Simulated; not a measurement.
# TaCO+ (septet): PBE, r2SCAN, PBE0, B3LYP, wB97M-V, B2PLYP, RPA-PBE over vertical gaps between states, def2-SVP

How well do these functionals follow the top wave-function level for TaCO+ (septet) over vertical gaps between states?

Program: an electronic-structure code, Gaussian basis. Level of theory: def2-SVP, all electrons in the functionals, frozen cores in the correlation of double hybrids and RPA. These are calculated values, not measurements.

Plan: PBE, r2SCAN, PBE0, B3LYP, wB97M-V, B2PLYP, RPA-PBE, at charge 1, septet; charge 1, quintet; charge 1, nonet.

9 further runs of the same task are left out: 6 for a known fault of the program, 3 set aside as unsound or not needed. Runs told in other sessions of the task aren't counted.

## 1. The system

The geometry is a PBE0/def2-TZVP stationary point (not a proven minimum). No spin-orbit coupling is included. Elements past krypton take def2 core potentials.

3 atoms, charge 1, spin multiplicity 7.

Atoms are counted from 1 here; the program's logs count them from 0.

Bond lengths: Ta1–O3 1.853 Å, C2–O3 1.245 Å. Angles: Ta1–O3–C2 180.0°.

No dispersion term is added; wB97M-V holds VV10 nonlocal correlation. B3LYP takes the VWN-RPA correlation.

The geometry shown and the zero of energy belong to the point charge 1, septet. The yardstick, UCCSD(T), and other wave-function levels (R restricted, U unrestricted, valence and pair active spaces) come from earlier runs.

## 2. PBE, charge 1, septet

Contents of in.yaml:

```yaml
crystal:
  periodic: [false, false, false]
  atoms:
    - {symbol: Ta, position_ang: [0.000000, 0.000000, 1.650800]}
    - {symbol: C, position_ang: [0.000000, 0.000000, -1.448100]}
    - {symbol: O, position_ang: [0.000000, 0.000000, -0.202700]}
basis:
  gaussian: {orbitals: def2-SVP}
total_charge: 1
magnetization: {spin_polarized: true, initial_magnetization: 6}
hamiltonian: {xc: {name: PBE}}
output: {orbitals: {seedname: orbitals}}
```

The run is started by

```bash
$ dft run in.yaml --threads 1 --pin off --events-out ev --progress --plain --max-ram 4096MiB --backend cpu
```

Output:

```text
Functional definition: PBE
  name "PBE"
  cite "Perdew, Burke & Ernzerhof, Phys. Rev. Lett. 77, 3865 (1996) doi:10.1103/PhysRevLett.77.3865"
  parent pbe
  parameter kappa = 0.804
  parameter beta = 0.06672455060314922
  exchange = pbe_x(kappa = kappa, mu = beta*pi^2/3)
  correlation = pbe_c(beta = beta)
605 factors; their error is unknown
mean field evaluation 1: about -4591.3108 eV, gradient 6.8e1 eV
mean field evaluation 2: about -4245.8149 eV, gradient 2.0e2 eV
mean field evaluation 4: about -4586.0722 eV, gradient 5.6e1 eV
mean field evaluation 8: about -4614.5252 eV, gradient 3.6e-1 eV
mean field evaluation 16: about -4614.4965 eV, gradient 3.1e-4 eV
mean field evaluation 32: about -4608.0913 eV, gradient 1.9e1 eV
mean field evaluation 64: about -4614.4715 eV, gradient 1.3e0 eV
mean field -4614.49651729 eV, -169.5796191924 hartree, gradient 2.1e-5 eV, S^2 12.022244; 7 other end points of the search recorded, 0 dependent functions left out
reference -4614.49655847 eV, -169.5796207056 hartree; 16, 10 occupied and 44, 50 virtual orbitals, 605 factors
Total energy: -4614.49655847 eV, -169.5796207056 hartree
```

It took 7 s on 1 thread of AMD EPYC 7R13, shared host.

From the report: ⟨S²⟩ of the determinant 12.022 (pure septet: 12.00).

## 3. PBE, charge 1, quintet

Changes to in.yaml since step 2:

```diff
@@ -9,3 +9,3 @@
 total_charge: 1
-magnetization: {spin_polarized: true, initial_magnetization: 6}
+magnetization: {spin_polarized: true, initial_magnetization: 4}
 hamiltonian: {xc: {name: PBE}}
```

Launched as before.

Output:

```text
Functional definition: PBE
  name "PBE"
  cite "Perdew, Burke & Ernzerhof, Phys. Rev. Lett. 77, 3865 (1996) doi:10.1103/PhysRevLett.77.3865"
  parent pbe
  parameter kappa = 0.804
  parameter beta = 0.06672455060314922
  exchange = pbe_x(kappa = kappa, mu = beta*pi^2/3)
  correlation = pbe_c(beta = beta)
605 factors; their error is unknown
mean field evaluation 1: about -4579.6749 eV, gradient 7.5e1 eV
mean field evaluation 2: about -3945.3909 eV, gradient 2.4e2 eV
mean field evaluation 4: about -4610.1912 eV, gradient 4.2e1 eV
mean field evaluation 8: about -4617.6380 eV, gradient 4.5e0 eV
mean field evaluation 16: about -4617.7556 eV, gradient 4.7e-3 eV
mean field evaluation 32: about -4613.7613 eV, gradient 9.1e-1 eV
mean field evaluation 64: about -4617.7556 eV, gradient 9.7e-3 eV
mean field evaluation 96: about -4617.7749 eV, gradient 9.0e-3 eV
mean field -4617.75555059 eV, -169.6993864571 hartree, gradient 9.9e-6 eV, S^2 6.010705; 9 other end points of the search recorded, 0 dependent functions left out
reference -4617.75558910 eV, -169.6993878722 hartree; 15, 11 occupied and 45, 49 virtual orbitals, 605 factors
Total energy: -4617.75558910 eV, -169.6993878722 hartree
```

It took 8 s on 1 thread of AMD EPYC 7R13, shared host.

From the report: ⟨S²⟩ of the determinant 6.011 (pure quintet: 6.00).

From charge 1, septet: -3.259 eV.

## 4. PBE, charge 1, nonet

Changes to in.yaml since step 3:

```diff
@@ -9,3 +9,3 @@
 total_charge: 1
-magnetization: {spin_polarized: true, initial_magnetization: 4}
+magnetization: {spin_polarized: true, initial_magnetization: 8}
 hamiltonian: {xc: {name: PBE}}
```

The command is unchanged.

Output (excerpt; [...] marks lines left out):

```text
Functional definition: PBE
  name "PBE"
  cite "Perdew, Burke & Ernzerhof, Phys. Rev. Lett. 77, 3865 (1996) doi:10.1103/PhysRevLett.77.3865"
  parent pbe
[...]
605 factors; their error is unknown
[...]
mean field -4605.72972105 eV, -169.2574453728 hartree, gradient 1.7e-5 eV, S^2 20.003457; 18 other end points of the search recorded, 0 dependent functions left out
reference -4605.72976427 eV, -169.2574469610 hartree; 17, 9 occupied and 43, 51 virtual orbitals, 605 factors
Total energy: -4605.72976427 eV, -169.2574469610 hartree
```

It took 14 s on 1 thread of AMD EPYC 7R13, shared host.

From the report: ⟨S²⟩ of the determinant 20.003 (pure nonet: 20.00).

From charge 1, septet: +8.767 eV.

## 5. r2SCAN, charge 1, septet

Changes to in.yaml since step 4:

```diff
@@ -9,4 +9,3 @@
 total_charge: 1
-magnetization: {spin_polarized: true, initial_magnetization: 8}
-hamiltonian: {xc: {name: PBE}}
-output: {orbitals: {seedname: orbitals}}
+magnetization: {spin_polarized: true, initial_magnetization: 6}
+hamiltonian: {xc: {name: r2SCAN}}
```

Launched as before.

Output (excerpt; [...] marks lines left out):

```text
Functional definition: r2SCAN
  name "r2SCAN"
  cite "Furness, Kaplan, Ning, Perdew & Sun, J. Phys. Chem. Lett. 11, 8208 (2020) doi:10.1021/acs.jpclett.0c02405"
  cite "Furness, Kaplan, Ning, Perdew & Sun, J. Phys. Chem. Lett. 11, 9248 (2020) doi:10.1021/acs.jpclett.0c03077"
  parent r2scan
[...]
605 factors; their error is unknown
[...]
mean field -4616.64576807 eV, -169.6586027015 hartree, gradient 7.6e-6 eV, S^2 12.038275; 9 other end points of the search recorded, 0 dependent functions left out
reference -4616.64578599 eV, -169.6586033602 hartree; 16, 10 occupied and 44, 50 virtual orbitals, 605 factors
Total energy: -4616.64578599 eV, -169.6586033602 hartree
```

Run time: 17 s. Hardware: 1 thread of AMD EPYC 7R13, shared host.

From the report: ⟨S²⟩ of the determinant 12.038 (pure septet: 12.00).

## 6. r2SCAN, charge 1, quintet

Changes to in.yaml since step 5:

```diff
@@ -9,3 +9,4 @@
 total_charge: 1
-magnetization: {spin_polarized: true, initial_magnetization: 6}
+magnetization: {spin_polarized: true, initial_magnetization: 4}
 hamiltonian: {xc: {name: r2SCAN}}
+output: {forces: true}
```

The command is unchanged.

Output (excerpt; [...] marks lines left out):

```text
Functional definition: r2SCAN
  name "r2SCAN"
  cite "Furness, Kaplan, Ning, Perdew & Sun, J. Phys. Chem. Lett. 11, 8208 (2020) doi:10.1021/acs.jpclett.0c02405"
  cite "Furness, Kaplan, Ning, Perdew & Sun, J. Phys. Chem. Lett. 11, 9248 (2020) doi:10.1021/acs.jpclett.0c03077"
  parent r2scan
[...]
605 factors; their error is unknown
[...]
mean field -4619.56303830 eV, -169.7658104053 hartree, gradient 3.9e-6 eV, S^2 6.021705; 10 other end points of the search recorded, 0 dependent functions left out
[...]
reference -4619.56305592 eV, -169.7658110529 hartree; 15, 11 occupied and 45, 49 virtual orbitals, 605 factors
Total energy: -4619.56305592 eV, -169.7658110529 hartree
Atom 0 at     0.000000     0.000000     1.650800 Å, force    -0.000000    -0.000000     3.849526 eV/Å
Atom 1 at     0.000000     0.000000    -1.448100 Å, force    -0.000000     0.000000     3.424794 eV/Å
Atom 2 at     0.000000     0.000000    -0.202700 Å, force     0.000000     0.000000    -7.274321 eV/Å
Dipole moment:     0.000000     0.000000     0.335065 e Å
```

Wall time 20 s (1 thread of AMD EPYC 7R13, shared host).

From the report: ⟨S²⟩ of the determinant 6.022 (pure quintet: 6.00).

From charge 1, septet: -2.917 eV.

## 7. r2SCAN, charge 1, nonet

Changes to in.yaml since step 6:

```diff
@@ -9,4 +9,3 @@
 total_charge: 1
-magnetization: {spin_polarized: true, initial_magnetization: 4}
+magnetization: {spin_polarized: true, initial_magnetization: 8}
 hamiltonian: {xc: {name: r2SCAN}}
-output: {forces: true}
```

The command is unchanged.

Output (excerpt; [...] marks lines left out):

```text
Functional definition: r2SCAN
  name "r2SCAN"
  cite "Furness, Kaplan, Ning, Perdew & Sun, J. Phys. Chem. Lett. 11, 8208 (2020) doi:10.1021/acs.jpclett.0c02405"
  cite "Furness, Kaplan, Ning, Perdew & Sun, J. Phys. Chem. Lett. 11, 9248 (2020) doi:10.1021/acs.jpclett.0c03077"
  parent r2scan
[...]
605 factors; their error is unknown
[...]
mean field -4608.42426490 eV, -169.3564680329 hartree, gradient 1.6e-5 eV, S^2 20.006771; 14 other end points of the search recorded, 0 dependent functions left out
reference -4608.42428236 eV, -169.3564686746 hartree; 17, 9 occupied and 43, 51 virtual orbitals, 605 factors
Total energy: -4608.42428236 eV, -169.3564686746 hartree
```

It took 26 s on 1 thread of AMD EPYC 7R13, shared host.

From the report: ⟨S²⟩ of the determinant 20.007 (pure nonet: 20.00).

From charge 1, septet: +8.222 eV.

## 8. PBE0, charge 1, septet

Changes to in.yaml since step 7:

```diff
@@ -9,3 +9,4 @@
 total_charge: 1
-magnetization: {spin_polarized: true, initial_magnetization: 8}
-hamiltonian: {xc: {name: r2SCAN}}
+magnetization: {spin_polarized: true, initial_magnetization: 6}
+hamiltonian: {xc: {name: PBE0}}
+output: {orbitals: {seedname: orbitals}}
```

The command is unchanged.

Output:

```text
Functional definition: PBE0
  name "PBE0"
  cite "Adamo & Barone, J. Chem. Phys. 110, 6158 (1999) doi:10.1063/1.478522"
  cite "Perdew, Burke & Ernzerhof, Phys. Rev. Lett. 77, 3865 (1996) doi:10.1103/PhysRevLett.77.3865"
  parent pbe
  parameter a = 0.25
  parameter kappa = 0.804
  parameter beta = 0.06672455060314922
  exchange = (1 - a)*pbe_x(kappa = kappa, mu = beta*pi^2/3) + a*exact_x
  correlation = pbe_c(beta = beta)
591 factors; integrals over basis functions are off by at most 1.1e-3 eV
mean field evaluation 1: about -4600.6136 eV, gradient 5.5e1 eV
mean field evaluation 2: about -4483.1098 eV, gradient 1.6e2 eV
mean field evaluation 4: about -4608.2372 eV, gradient 2.7e1 eV
mean field evaluation 8: about -4613.1233 eV, gradient 3.4e-1 eV
mean field evaluation 16: about -4613.2343 eV, gradient 3.3e-4 eV
mean field -4613.23431306 eV, -169.5332340426 hartree, gradient 4.4e-5 eV, S^2 12.035502; 3 other end points of the search recorded, 0 dependent functions left out
reference -4613.23434408 eV, -169.5332351825 hartree; 16, 10 occupied and 44, 50 virtual orbitals, 591 factors
Total energy: -4613.23434408 eV, -169.5332351825 hartree
```

Run time: 2.4 s. Hardware: 1 thread of AMD EPYC 7R13, shared host.

From the report: ⟨S²⟩ of the determinant 12.036 (pure septet: 12.00).

The fields below are evaluated on a grid from the run's orbitals.

Frontier orbitals at PBE0/def2-SVP (alpha spin), with the share of their density that lies nearest to each atom:

| orbital | energy (eV) | lies on |
| --- | --- | --- |
| HOMO | -11.16 | Ta1 96 % |
| LUMO | -7.68 | Ta1 66 %; O3 19 %; C2 15 % |

ELF in a plane through or near 3 of the atoms.

Ten even steps from '0' (0.00) to '9' (0.84):
```
0000000000000000000000000000
0000000000000000012221100000
0000000110000000123332210000
0000001232000000134443210000
0000012343100100134443210000
0000024676312331124432110000
0000025898635773135542100000
0000137998768996169974100000
0000136863598897298898300000
0000136625395278290189500000
0000136627495278290179500000
0000136852498897298798300000
0000136998768996168874100000
0000025898635773135642100000
0000024676312331124432110000
0000012343100000134443210000
0000001232000000134443210000
0000000010000000123332210000
0000000000000000012221100000
0000000000000000000000000000
```
The map spans 8.5 Å across and 5.2 Å up, centred on the molecule. Atoms in the plane (x, y in Å): Ta1 (1.7, 0.0), C2 (-1.4, 0.0), O3 (-0.2, 0.0).

On the surface of density 0.002 e/bohr³ the electrostatic potential runs from 4.80 V near C2 to 11.84 V near Ta1.

The spin density lies nearest to Ta1 54 %; C2 38 %; O3 8 %.

## 9. PBE0, charge 1, quintet

Changes to in.yaml since step 8:

```diff
@@ -9,4 +9,4 @@
 total_charge: 1
-magnetization: {spin_polarized: true, initial_magnetization: 6}
+magnetization: {spin_polarized: true, initial_magnetization: 4}
 hamiltonian: {xc: {name: PBE0}}
-output: {orbitals: {seedname: orbitals}}
+output: {forces: true, orbitals: {seedname: orbitals}}
```

The command is unchanged.

Output (excerpt; [...] marks lines left out):

```text
Functional definition: PBE0
  name "PBE0"
  cite "Adamo & Barone, J. Chem. Phys. 110, 6158 (1999) doi:10.1063/1.478522"
  cite "Perdew, Burke & Ernzerhof, Phys. Rev. Lett. 77, 3865 (1996) doi:10.1103/PhysRevLett.77.3865"
  parent pbe
[...]
591 factors; integrals over basis functions are off by at most 1.1e-3 eV
[...]
mean field -4616.44158533 eV, -169.6510991244 hartree, gradient 1.6e-5 eV, S^2 6.019929; 2 other end points of the search recorded, 0 dependent functions left out
[...]
reference -4616.44161460 eV, -169.6511002000 hartree; 15, 11 occupied and 45, 49 virtual orbitals, 591 factors
Total energy: -4616.44161460 eV, -169.6511002000 hartree
Atom 0 at     0.000000     0.000000     1.650800 Å, force     0.000000    -0.000000     3.987921 eV/Å
Atom 1 at     0.000000     0.000000    -1.448100 Å, force     0.000000    -0.000000     4.522518 eV/Å
Atom 2 at     0.000000     0.000000    -0.202700 Å, force    -0.000000     0.000000    -8.510438 eV/Å
Dipole moment:     0.000000     0.000000     0.267042 e Å
```

Run time: 3.4 s. Hardware: 1 thread of AMD EPYC 7R13, shared host.

From the report: ⟨S²⟩ of the determinant 6.020 (pure quintet: 6.00).

From charge 1, septet: -3.207 eV.

## 10. PBE0, charge 1, nonet

Changes to in.yaml since step 9:

```diff
@@ -9,4 +9,4 @@
 total_charge: 1
-magnetization: {spin_polarized: true, initial_magnetization: 4}
+magnetization: {spin_polarized: true, initial_magnetization: 8}
 hamiltonian: {xc: {name: PBE0}}
-output: {forces: true, orbitals: {seedname: orbitals}}
+output: {orbitals: {seedname: orbitals}}
```

Same command.

Output (excerpt; [...] marks lines left out):

```text
Functional definition: PBE0
  name "PBE0"
  cite "Adamo & Barone, J. Chem. Phys. 110, 6158 (1999) doi:10.1063/1.478522"
  cite "Perdew, Burke & Ernzerhof, Phys. Rev. Lett. 77, 3865 (1996) doi:10.1103/PhysRevLett.77.3865"
  parent pbe
[...]
591 factors; integrals over basis functions are off by at most 1.1e-3 eV
[...]
mean field -4605.16859788 eV, -169.2368244769 hartree, gradient 8.0e-6 eV, S^2 20.004425; 5 other end points of the search recorded, 0 dependent functions left out
reference -4605.16863035 eV, -169.2368256700 hartree; 17, 9 occupied and 43, 51 virtual orbitals, 591 factors
Total energy: -4605.16863035 eV, -169.2368256700 hartree
```

Wall time 7.5 s (1 thread of AMD EPYC 7R13, shared host).

From the report: ⟨S²⟩ of the determinant 20.004 (pure nonet: 20.00).

From charge 1, septet: +8.066 eV.

## 11. B3LYP, charge 1, septet

Changes to in.yaml since step 10:

```diff
@@ -9,4 +9,3 @@
 total_charge: 1
-magnetization: {spin_polarized: true, initial_magnetization: 8}
-hamiltonian: {xc: {name: PBE0}}
-output: {orbitals: {seedname: orbitals}}
+magnetization: {spin_polarized: true, initial_magnetization: 6}
+hamiltonian: {xc: {name: B3LYP}}
```

Launched as before.

Output (excerpt; [...] marks lines left out):

```text
Functional definition: B3LYP
  name "B3LYP"
  cite "Stephens, Devlin, Chabalowski & Frisch, J. Phys. Chem. 98, 11623 (1994) doi:10.1021/j100096a001"
  cite "Becke, Phys. Rev. A 38, 3098 (1988) doi:10.1103/PhysRevA.38.3098"
  cite "Lee, Yang & Parr, Phys. Rev. B 37, 785 (1988) doi:10.1103/PhysRevB.37.785"
  cite "Vosko, Wilk & Nusair, Can. J. Phys. 58, 1200 (1980) doi:10.1139/p80-159"
[...]
591 factors; integrals over basis functions are off by at most 1.1e-3 eV
[...]
mean field -4617.10374032 eV, -169.6754328713 hartree, gradient 7.8e-6 eV, S^2 12.024219; 2 other end points of the search recorded, 0 dependent functions left out
reference -4617.10393909 eV, -169.6754401761 hartree; 16, 10 occupied and 44, 50 virtual orbitals, 591 factors
Total energy: -4617.10393909 eV, -169.6754401761 hartree
```

Run time: 2.2 s. Hardware: 1 thread of AMD EPYC 7R13, shared host.

From the report: ⟨S²⟩ of the determinant 12.024 (pure septet: 12.00).

## 12. B3LYP, charge 1, quintet

Changes to in.yaml since step 11:

```diff
@@ -9,3 +9,3 @@
 total_charge: 1
-magnetization: {spin_polarized: true, initial_magnetization: 6}
+magnetization: {spin_polarized: true, initial_magnetization: 4}
 hamiltonian: {xc: {name: B3LYP}}
```

Launched as before.

Output (excerpt; [...] marks lines left out):

```text
Functional definition: B3LYP
  name "B3LYP"
  cite "Stephens, Devlin, Chabalowski & Frisch, J. Phys. Chem. 98, 11623 (1994) doi:10.1021/j100096a001"
  cite "Becke, Phys. Rev. A 38, 3098 (1988) doi:10.1103/PhysRevA.38.3098"
  cite "Lee, Yang & Parr, Phys. Rev. B 37, 785 (1988) doi:10.1103/PhysRevB.37.785"
  cite "Vosko, Wilk & Nusair, Can. J. Phys. 58, 1200 (1980) doi:10.1139/p80-159"
[...]
591 factors; integrals over basis functions are off by at most 1.1e-3 eV
[...]
mean field -4620.64483062 eV, -169.8055655399 hartree, gradient 1.4e-5 eV, S^2 6.014898; 3 other end points of the search recorded, 0 dependent functions left out
reference -4620.64502098 eV, -169.8055725352 hartree; 15, 11 occupied and 45, 49 virtual orbitals, 591 factors
Total energy: -4620.64502098 eV, -169.8055725352 hartree
```

It took 4.2 s on 1 thread of AMD EPYC 7R13, shared host.

From the report: ⟨S²⟩ of the determinant 6.015 (pure quintet: 6.00).

From charge 1, septet: -3.541 eV.

## 13. B3LYP, charge 1, nonet

Changes to in.yaml since step 12:

```diff
@@ -9,3 +9,3 @@
 total_charge: 1
-magnetization: {spin_polarized: true, initial_magnetization: 4}
+magnetization: {spin_polarized: true, initial_magnetization: 8}
 hamiltonian: {xc: {name: B3LYP}}
```

Launched as before.

Output (excerpt; [...] marks lines left out):

```text
Functional definition: B3LYP
  name "B3LYP"
  cite "Stephens, Devlin, Chabalowski & Frisch, J. Phys. Chem. 98, 11623 (1994) doi:10.1021/j100096a001"
  cite "Becke, Phys. Rev. A 38, 3098 (1988) doi:10.1103/PhysRevA.38.3098"
  cite "Lee, Yang & Parr, Phys. Rev. B 37, 785 (1988) doi:10.1103/PhysRevB.37.785"
  cite "Vosko, Wilk & Nusair, Can. J. Phys. 58, 1200 (1980) doi:10.1139/p80-159"
[...]
591 factors; integrals over basis functions are off by at most 1.1e-3 eV
[...]
mean field -4608.74874083 eV, -169.3683923033 hartree, gradient 1.4e-5 eV, S^2 20.003470; 5 other end points of the search recorded, 0 dependent functions left out
reference -4608.74894151 eV, -169.3683996782 hartree; 17, 9 occupied and 43, 51 virtual orbitals, 591 factors
Total energy: -4608.74894151 eV, -169.3683996782 hartree
```

It took 6 s on 1 thread of AMD EPYC 7R13, shared host.

From the report: ⟨S²⟩ of the determinant 20.003 (pure nonet: 20.00).

From charge 1, septet: +8.355 eV.

## 14. wB97M-V, charge 1, septet

Changes to in.yaml since step 13:

```diff
@@ -9,3 +9,4 @@
 total_charge: 1
-magnetization: {spin_polarized: true, initial_magnetization: 8}
-hamiltonian: {xc: {name: B3LYP}}
+magnetization: {spin_polarized: true, initial_magnetization: 6}
+hamiltonian: {xc: {name: wB97M-V}}
+output: {orbitals: {seedname: orbitals}}
```

The command is unchanged.

Output (excerpt; [...] marks lines left out):

```text
Functional definition: wB97M-V
  name "wB97M-V"
  cite "Mardirossian & Head-Gordon, J. Chem. Phys. 144, 214110 (2016) doi:10.1063/1.4952647"
  cite "Becke, J. Chem. Phys. 107, 8554 (1997) doi:10.1063/1.475007"
  cite "Vydrov & Van Voorhis, J. Chem. Phys. 133, 244103 (2010) doi:10.1063/1.3521275"
  # Of w^i u^j: cxij and so on, Table III.
[...]
  gx(w, u) = 1 - cx + cx01*u + cx10*w
  gss(w, u) = css00 + css04*u^4 + css10*w + css20*w^2 + css43*w^4*u^3
  gos(w, u) = cos00 + cos10*w + (cos20 + cos21*u)*w^2 + (cos60 + cos61*u)*w^6
[...]
      + integral(e_c_pw_mod_opposite_spin*gos(b97_w_opposite, b97_u_opposite)) + vv10(b, c)
591 factors; integrals over basis functions are off by at most 1.1e-3 eV
132 factors; integrals over basis functions are off by at most 1.3e-4 eV
[...]
mean field -4613.09965796 eV, -169.5282855587 hartree, gradient 3.4e-5 eV, S^2 12.035575; 4 other end points of the search recorded, 0 dependent functions left out
reference -4613.09969680 eV, -169.5282869863 hartree; 16, 10 occupied and 44, 50 virtual orbitals, 591 factors
Total energy: -4613.09969680 eV, -169.5282869863 hartree
```

It took 11 s on 1 thread of AMD EPYC 7R13, shared host; peak memory 0.32 GiB.

From the report: ⟨S²⟩ of the determinant 12.036 (pure septet: 12.00).

(Continued in part 2 of 2.)
